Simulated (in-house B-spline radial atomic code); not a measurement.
# Be⁺: starting-point dependence of G0W0 and RPA

Question: which mean-field start gives which removal energy for Be⁺, before and after G0W0?

Program: an in-house B-spline radial atomic code, version 1. Level of theory: RPA, second order, AC-SOSEX and G0W0 (contour deformation) on a scalar-relativistic mean field, all electrons; no spin-orbit coupling, Breit or QED terms, no two-electron picture change. These are calculated values, not measurements, unless marked.

## 1. The atom as given

* element: beryllium (Z = 4)
* charge: +1
* electrons: 3
* configuration: [He] 2s1
* next ion, run as well: 1s2
* Hamiltonian: scalar-relativistic (spin-free one-electron X2C), finite nucleus
* starts: Hartree-Fock, LDA (VWN5), PBE, PBE0, HSE06, B3LYP, SCAN, BHandHLYP, CAM-B3LYP, LC-ωPBE, ωB97X, PBEsol, BLYP, r2SCAN0, exchange-only LDA

The outer shells:

Be+
```
[He] core
2s [↑ ]
```

## 2. Run with the Hartree-Fock start

Settings of the run:

```ini
Z = 4
electrons = 3.0
configuration = [He] 2s1
hamiltonian = x2c
method = hf
lmax = 9
rms_radius = 2.519
spin_polarised = True
box_radius = 23.78
intervals = 73
```

Started as:

```sh
$ python run_gw.py task.json out
```

One command runs all members of the session, one after another, from task.json.

Further steps of the session: Run with the LDA (VWN5) start; Run with the PBE start; Run with the PBE0 start; Run with the HSE06 start; Run with the B3LYP start; Run with the SCAN start; Run with the BHandHLYP start; Run with the CAM-B3LYP start; Run with the LC-ωPBE start; Run with the ωB97X start; Run with the PBEsol start; Run with the BLYP start; Run with the r2SCAN0 start; Run with the exchange-only LDA start.

Q: Predict the outcome of this session. Wanted: highest level, mean field; highest level, G0W0; RPA correlation energy; RPA+SOSEX.

As calculated:

```
                                       quantity                                                          value
highest level, mean field (range over the runs)                                            -18.16 to -13.68 eV
      highest level, G0W0 (range over the runs)                                            -18.91 to -18.78 eV
                         RPA correlation energy                                     -0.1239 to -0.0973 hartree
                                      RPA+SOSEX                                     -0.0472 to -0.0418 hartree
                          runs without a result                                                        2 of 15
          measured ionisation energy (2s shell)  18.211 eV (NIST Atomic Spectra Database, ionization energies)
            G0W0 removal energy less that value                                            +0.568 to +0.697 eV
```

In words: Across the starts the mean-field level varies by 4.48 eV and the G0W0 level by 0.13 eV (2.9 % as much). Semilocal starts leave the level too high; G0W0 lowers it by 4.4 to 5.1 eV. RPA gives the most correlation on BLYP and the least on Hartree-Fock (21 % apart); over the runs it loosely follows the gap of the start, as smaller excitation energies give more correlation. The measured ionisation energy is 18.211 eV. G0W0 is off by about +0.671 eV (+3.7 %) in every run shown, whatever the start. Breit and QED terms, left out, are small for this s level; most of the miss belongs to G0W0 and the Hamiltonian used. Read as a removal energy, the bare PBE level is off by -3.74 eV (-21 %) and the nearest bare level, LC-ωPBE's, by -0.0478 eV. As differences of total energies the mean miss over the starts is 0.28 eV for mean field, 0.67 eV for RPA, 0.022 eV for RPA+SOSEX.

**Sources of the measured values.**

NIST Atomic Spectra Database, ionization energies reports: ionisation energy of Be⁺ 18.2111 eV.

Cost: 15 timed runs behind this (2 unconverged or failed) lasted 1.4 to 2.8 s of wall time each (median 2.3 s), on one thread (processor not recorded).
